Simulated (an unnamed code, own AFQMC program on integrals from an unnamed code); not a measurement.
# The chromium atom (septet): quantum Monte Carlo beside coupled cluster, def2-TZVPP

How near does AFQMC come to the top of the ladder for the chromium atom (septet)?

Method: def2-TZVPP, frozen cores; program: unnamed code, Gaussian basis, and an in-house AFQMC program on its integrals; all values are calculated.

To be run: Full CI; PBE (unrestricted); r2SCAN (unrestricted); PBE0 (unrestricted); B3LYP (unrestricted); wB97M-V (unrestricted); B2PLYP (unrestricted); CCSD(T) on UHF; CCSDT(Q) on UHF; Phaseless AFQMC, CISD trial on UHF; Phaseless AFQMC, single-determinant trial on UHF; Free-projection AFQMC, CISD trial on UHF.

## 1. The atom

A free atom, in its lowest state of this spin that the program finds.

1 atom, charge 0, spin multiplicity 7.

## 2. Full CI

in.yaml

```yaml
crystal:
  periodic: [false, false, false]
  atoms:
    - {symbol: Cr, position_ang: [0.000000, 0.000000, 0.000000]}
basis:
  gaussian: {orbitals: def2-TZVPP}
magnetization: {spin_polarized: false, initial_magnetization: 6}
correlation: {method: fci, electrons: outside_noble_gas}
```

On the command line:

```bash
> dft run in.yaml --threads 1 --pin off --events-out ev --progress --plain --max-ram 16896MiB --backend cuda --devices 0, --max-vram 18GiB
```

What it wrote:

```text
Functional definition: HF
  name "HF"
  cite "Fock, Z. Phys. 61, 126 (1930) doi:10.1007/BF01340294"
  parent pbe
  exchange = exact_x
  correlation = 0
715 factors; integrals over basis functions are off by at most 3.2e-8 eV
mean field evaluation 1: about -28389.8155 eV, gradient 2.3e1 eV
mean field evaluation 2: about -28389.8156 eV, gradient 2.3e1 eV
mean field evaluation 4: about -28390.4678 eV, gradient 7.7e0 eV
mean field evaluation 8: about -28390.5727 eV, gradient 7.2e-1 eV
mean field evaluation 16: about -28385.2066 eV, gradient 3.4e1 eV
mean field evaluation 32: about -28388.4206 eV, gradient 1.6e-5 eV
mean field evaluation 64: about -28388.3702 eV, gradient 1.1e0 eV
mean field evaluation 96: about -28390.1530 eV, gradient 1.4e1 eV
mean field evaluation 128: about -28390.3336 eV, gradient 9.7e0 eV
mean field -28390.57593907 eV, -1043.3344219372 hartree, gradient 7.5e-6 eV, S^2 12.000000; 4 other end points of the search recorded, 0 dependent functions left out
mean field evaluation 160: about -28385.4401 eV, gradient 2.8e1 eV
mean field evaluation 192: about -28388.5068 eV, gradient 6.8e-1 eV
mean field evaluation 224: about -28388.4205 eV, gradient 4.7e-1 eV
determinant -28390.57593907 eV, -1043.3344219372 hartree, with singles and doubles -28393.21393621 eV, -1043.4313665441 hartree
determinant -28388.42059177 eV, -1043.2552143850 hartree, with singles and doubles -28390.22301472 eV, -1043.3214522065 hartree
determinant -28388.34555973 eV, -1043.2524570082 hartree, with singles and doubles -28390.10310294 eV, -1043.3170455299 hartree
9 core orbitals not correlated: weight in the atoms' cores, before any rotation towards them, 1.000 or more for the frozen orbitals, at most 0.000 for the correlated occupied ones
reference -28390.57593907 eV, -1043.3344219372 hartree; 6, 0 occupied and 49, 55 virtual orbitals, 715 factors
Error: with vectors over 3624322 determinants and the model space of their search the run needs 24.26 GiB of the host's memory, and 16.50 GiB are given; the device can't take them either
refused for memory
```

Wall time 17 s (1 × NVIDIA H100 80GB HBM3 with 1 thread of AMD EPYC 7R13 (Zen 3), shared host); peak host memory 2.7 GiB.

The run was refused for memory; it gives no energy for the table.

## 3. PBE (unrestricted)

in.yaml

```yaml
crystal:
  periodic: [false, false, false]
  atoms:
    - {symbol: Cr, position_ang: [0.000000, 0.000000, 0.000000]}
basis:
  gaussian: {orbitals: def2-TZVPP}
magnetization: {spin_polarized: true, initial_magnetization: 6}
hamiltonian: {xc: {name: PBE}}
output: {orbitals: {seedname: orbitals}}
```

On the command line:

```bash
> dft run in.yaml --threads 1 --pin off --events-out ev --progress --plain --max-ram 5632MiB --backend cpu
```

What it wrote:

```text
Functional definition: PBE
  name "PBE"
  cite "Perdew, Burke & Ernzerhof, Phys. Rev. Lett. 77, 3865 (1996) doi:10.1103/PhysRevLett.77.3865"
  parent pbe
  parameter kappa = 0.804
  parameter beta = 0.06672455060314922
  exchange = pbe_x(kappa = kappa, mu = beta*pi^2/3)
  correlation = pbe_c(beta = beta)
419 factors; their error is unknown
mean field evaluation 1: about -28407.5422 eV, gradient 4.8e1 eV
mean field evaluation 2: about -28275.2933 eV, gradient 1.5e2 eV
mean field evaluation 4: about -28413.1518 eV, gradient 1.7e1 eV
mean field evaluation 8: about -28414.0904 eV, gradient 5.5e-3 eV
mean field -28414.09043813 eV, -1044.1985638390 hartree, gradient 8.7e-7 eV, S^2 12.000070; 0 other end points of the search recorded, 0 dependent functions left out
reference -28414.09047117 eV, -1044.1985650532 hartree; 15, 9 occupied and 49, 55 virtual orbitals, 419 factors
Total energy: -28414.09047117 eV, -1044.1985650532 hartree
```

Run time: 0.7 s. Hardware: 1 thread of AMD EPYC 7R13 (Zen 3), shared host.

From the report: ⟨S²⟩ of the determinant 12.000 (pure septet: 12.00).

## 4. r2SCAN (unrestricted)

in.yaml, as its differences from that of step 3:

```diff
@@ -7,3 +7,2 @@
 magnetization: {spin_polarized: true, initial_magnetization: 6}
-hamiltonian: {xc: {name: PBE}}
-output: {orbitals: {seedname: orbitals}}
+hamiltonian: {xc: {name: r2SCAN}}
```

Same command.

What it wrote:

```text
Functional definition: r2SCAN
  name "r2SCAN"
  cite "Furness, Kaplan, Ning, Perdew & Sun, J. Phys. Chem. Lett. 11, 8208 (2020) doi:10.1021/acs.jpclett.0c02405"
  cite "Furness, Kaplan, Ning, Perdew & Sun, J. Phys. Chem. Lett. 11, 9248 (2020) doi:10.1021/acs.jpclett.0c03077"
  parent r2scan
  parameter k0 = 0.174
  parameter k1 = 0.065
  parameter a1 = 4.9479
  exchange = r2scan_x(k0 = k0, k1 = k1, a1 = a1)
  correlation = r2scan_c
419 factors; their error is unknown
mean field evaluation 1: about -28413.9025 eV, gradient 4.7e1 eV
mean field evaluation 2: about -28314.0865 eV, gradient 1.4e2 eV
mean field evaluation 4: about -28419.7135 eV, gradient 8.8e0 eV
mean field evaluation 8: about -28419.9439 eV, gradient 4.0e-2 eV
mean field -28419.94389620 eV, -1044.4136744556 hartree, gradient 1.4e-5 eV, S^2 12.000054; 0 other end points of the search recorded, 0 dependent functions left out
reference -28419.94391270 eV, -1044.4136750618 hartree; 15, 9 occupied and 49, 55 virtual orbitals, 419 factors
Total energy: -28419.94391270 eV, -1044.4136750618 hartree
```

It took 1.5 s on 1 thread of AMD EPYC 7R13 (Zen 3), shared host.

From the report: ⟨S²⟩ of the determinant 12.000 (pure septet: 12.00).

## 5. PBE0 (unrestricted)

in.yaml, as its differences from that of step 4:

```diff
@@ -7,2 +7,3 @@
 magnetization: {spin_polarized: true, initial_magnetization: 6}
-hamiltonian: {xc: {name: r2SCAN}}
+hamiltonian: {xc: {name: PBE0}}
+output: {orbitals: {seedname: orbitals}}
```

The command is unchanged.

What it wrote:

```text
Functional definition: PBE0
  name "PBE0"
  cite "Adamo & Barone, J. Chem. Phys. 110, 6158 (1999) doi:10.1063/1.478522"
  cite "Perdew, Burke & Ernzerhof, Phys. Rev. Lett. 77, 3865 (1996) doi:10.1103/PhysRevLett.77.3865"
  parent pbe
  parameter a = 0.25
  parameter kappa = 0.804
  parameter beta = 0.06672455060314922
  exchange = (1 - a)*pbe_x(kappa = kappa, mu = beta*pi^2/3) + a*exact_x
  correlation = pbe_c(beta = beta)
511 factors; their error is unknown
mean field evaluation 1: about -28409.6035 eV, gradient 4.3e1 eV
mean field evaluation 2: about -28322.9400 eV, gradient 1.3e2 eV
mean field evaluation 4: about -28414.5553 eV, gradient 6.0e0 eV
mean field evaluation 8: about -28414.8312 eV, gradient 6.3e-2 eV
mean field -28414.83123440 eV, -1044.2257875998 hartree, gradient 5.5e-6 eV, S^2 12.000038; 0 other end points of the search recorded, 0 dependent functions left out
reference -28414.83125912 eV, -1044.2257885084 hartree; 15, 9 occupied and 49, 55 virtual orbitals, 511 factors
Total energy: -28414.83125912 eV, -1044.2257885084 hartree
```

Wall time 0.85 s (1 thread of AMD EPYC 7R13 (Zen 3), shared host).

From the report: ⟨S²⟩ of the determinant 12.000 (pure septet: 12.00).

## 6. B3LYP (unrestricted)

in.yaml, as its differences from that of step 5:

```diff
@@ -7,3 +7,2 @@
 magnetization: {spin_polarized: true, initial_magnetization: 6}
-hamiltonian: {xc: {name: PBE0}}
-output: {orbitals: {seedname: orbitals}}
+hamiltonian: {xc: {name: B3LYP}}
```

Same command.

What it wrote:

```text
Functional definition: B3LYP
  name "B3LYP"
  cite "Stephens, Devlin, Chabalowski & Frisch, J. Phys. Chem. 98, 11623 (1994) doi:10.1021/j100096a001"
  cite "Becke, Phys. Rev. A 38, 3098 (1988) doi:10.1103/PhysRevA.38.3098"
  cite "Lee, Yang & Parr, Phys. Rev. B 37, 785 (1988) doi:10.1103/PhysRevB.37.785"
  cite "Vosko, Wilk & Nusair, Can. J. Phys. 58, 1200 (1980) doi:10.1139/p80-159"
  parameter a0 = 0.2
  parameter ax = 0.72
  parameter ac = 0.81
  exchange = (1 - a0 - ax)*slater_x + ax*b88_x + a0*exact_x
  correlation = (1 - ac)*vwn_rpa_c + ac*lyp_c
495 factors; their error is unknown
mean field evaluation 1: about -28415.3476 eV, gradient 4.5e1 eV
mean field evaluation 2: about -28317.0497 eV, gradient 1.4e2 eV
mean field evaluation 4: about -28420.6360 eV, gradient 7.3e0 eV
mean field evaluation 8: about -28420.9325 eV, gradient 6.2e-2 eV
mean field -28420.93253757 eV, -1044.4500063555 hartree, gradient 7.9e-6 eV, S^2 12.000229; 0 other end points of the search recorded, 0 dependent functions left out
reference -28420.93270909 eV, -1044.4500126588 hartree; 15, 9 occupied and 49, 55 virtual orbitals, 495 factors
Total energy: -28420.93270909 eV, -1044.4500126588 hartree
```

It took 1.2 s on 1 thread of AMD EPYC 7R13 (Zen 3), shared host.

From the report: ⟨S²⟩ of the determinant 12.000 (pure septet: 12.00).

## 7. wB97M-V (unrestricted)

in.yaml, as its differences from that of step 6:

```diff
@@ -7,2 +7,3 @@
 magnetization: {spin_polarized: true, initial_magnetization: 6}
-hamiltonian: {xc: {name: B3LYP}}
+hamiltonian: {xc: {name: wB97M-V}}
+output: {orbitals: {seedname: orbitals}}
```

Same command.

What it wrote, shortened:

```text
Functional definition: wB97M-V
  name "wB97M-V"
  cite "Mardirossian & Head-Gordon, J. Chem. Phys. 144, 214110 (2016) doi:10.1063/1.4952647"
  cite "Becke, J. Chem. Phys. 107, 8554 (1997) doi:10.1063/1.475007"
  cite "Vydrov & Van Voorhis, J. Chem. Phys. 133, 244103 (2010) doi:10.1063/1.3521275"
  # Of w^i u^j: cxij and so on, Table III.
[...]
  gx(w, u) = 1 - cx + cx01*u + cx10*w
  gss(w, u) = css00 + css04*u^4 + css10*w + css20*w^2 + css43*w^4*u^3
  gos(w, u) = cos00 + cos10*w + (cos20 + cos21*u)*w^2 + (cos60 + cos61*u)*w^6
[...]
      + integral(e_c_pw_mod_opposite_spin*gos(b97_w_opposite, b97_u_opposite)) + vv10(b, c)
460 factors; their error is unknown
73 factors; integrals over basis functions are off by at most 2.1e-4 eV
[...]
mean field -28418.38467787 eV, -1044.3563742388 hartree, gradient 1.0e-5 eV, S^2 12.000121; 0 other end points of the search recorded, 0 dependent functions left out
reference -28418.38470781 eV, -1044.3563753392 hartree; 15, 9 occupied and 49, 55 virtual orbitals, 460 factors
Total energy: -28418.38470781 eV, -1044.3563753392 hartree
```

Run time: 2.8 s. Hardware: 1 thread of AMD EPYC 7R13 (Zen 3), shared host.

From the report: ⟨S²⟩ of the determinant 12.000 (pure septet: 12.00).

## 8. B2PLYP (unrestricted)

in.yaml, as its differences from that of step 7:

```diff
@@ -7,3 +7,3 @@
 magnetization: {spin_polarized: true, initial_magnetization: 6}
-hamiltonian: {xc: {name: wB97M-V}}
-output: {orbitals: {seedname: orbitals}}
+hamiltonian: {xc: {name: B2PLYP}}
+correlation: {electrons: outside_noble_gas}
```

The command is unchanged.

What it wrote, shortened:

```text
Functional definition: B2PLYP
  name "B2PLYP"
  cite "Grimme, J. Chem. Phys. 124, 034108 (2006) doi:10.1063/1.2148954"
  cite "Becke, Phys. Rev. A 38, 3098 (1988) doi:10.1103/PhysRevA.38.3098"
  cite "Lee, Yang & Parr, Phys. Rev. B 37, 785 (1988) doi:10.1103/PhysRevB.37.785"
[...]
451 factors; integrals over basis functions are off by at most 1.5e-4 eV
[...]
mean field -28412.04521681 eV, -1044.1234033417 hartree, gradient 2.9e-6 eV, S^2 12.000151; 0 other end points of the search recorded, 0 dependent functions left out
9 core orbitals not correlated: weight in the atoms' cores, before any rotation towards them, 1.000 or more for the frozen orbitals, at most 0.000 for the correlated occupied ones
reference -28412.04532669 eV, -1044.1234073800 hartree; 6, 0 occupied and 49, 55 virtual orbitals, 451 factors
second order -3.06834485 eV of doubles, -0.00000000 eV of singles
Total energy: -28412.87377980 eV, -1044.1538524702 hartree
```

It took 2.8 s on 1 thread of AMD EPYC 7R13 (Zen 3), shared host.

From the report: ⟨S²⟩ of the determinant 12.000 (pure septet: 12.00).

(Part 1 of 2 ends here.)
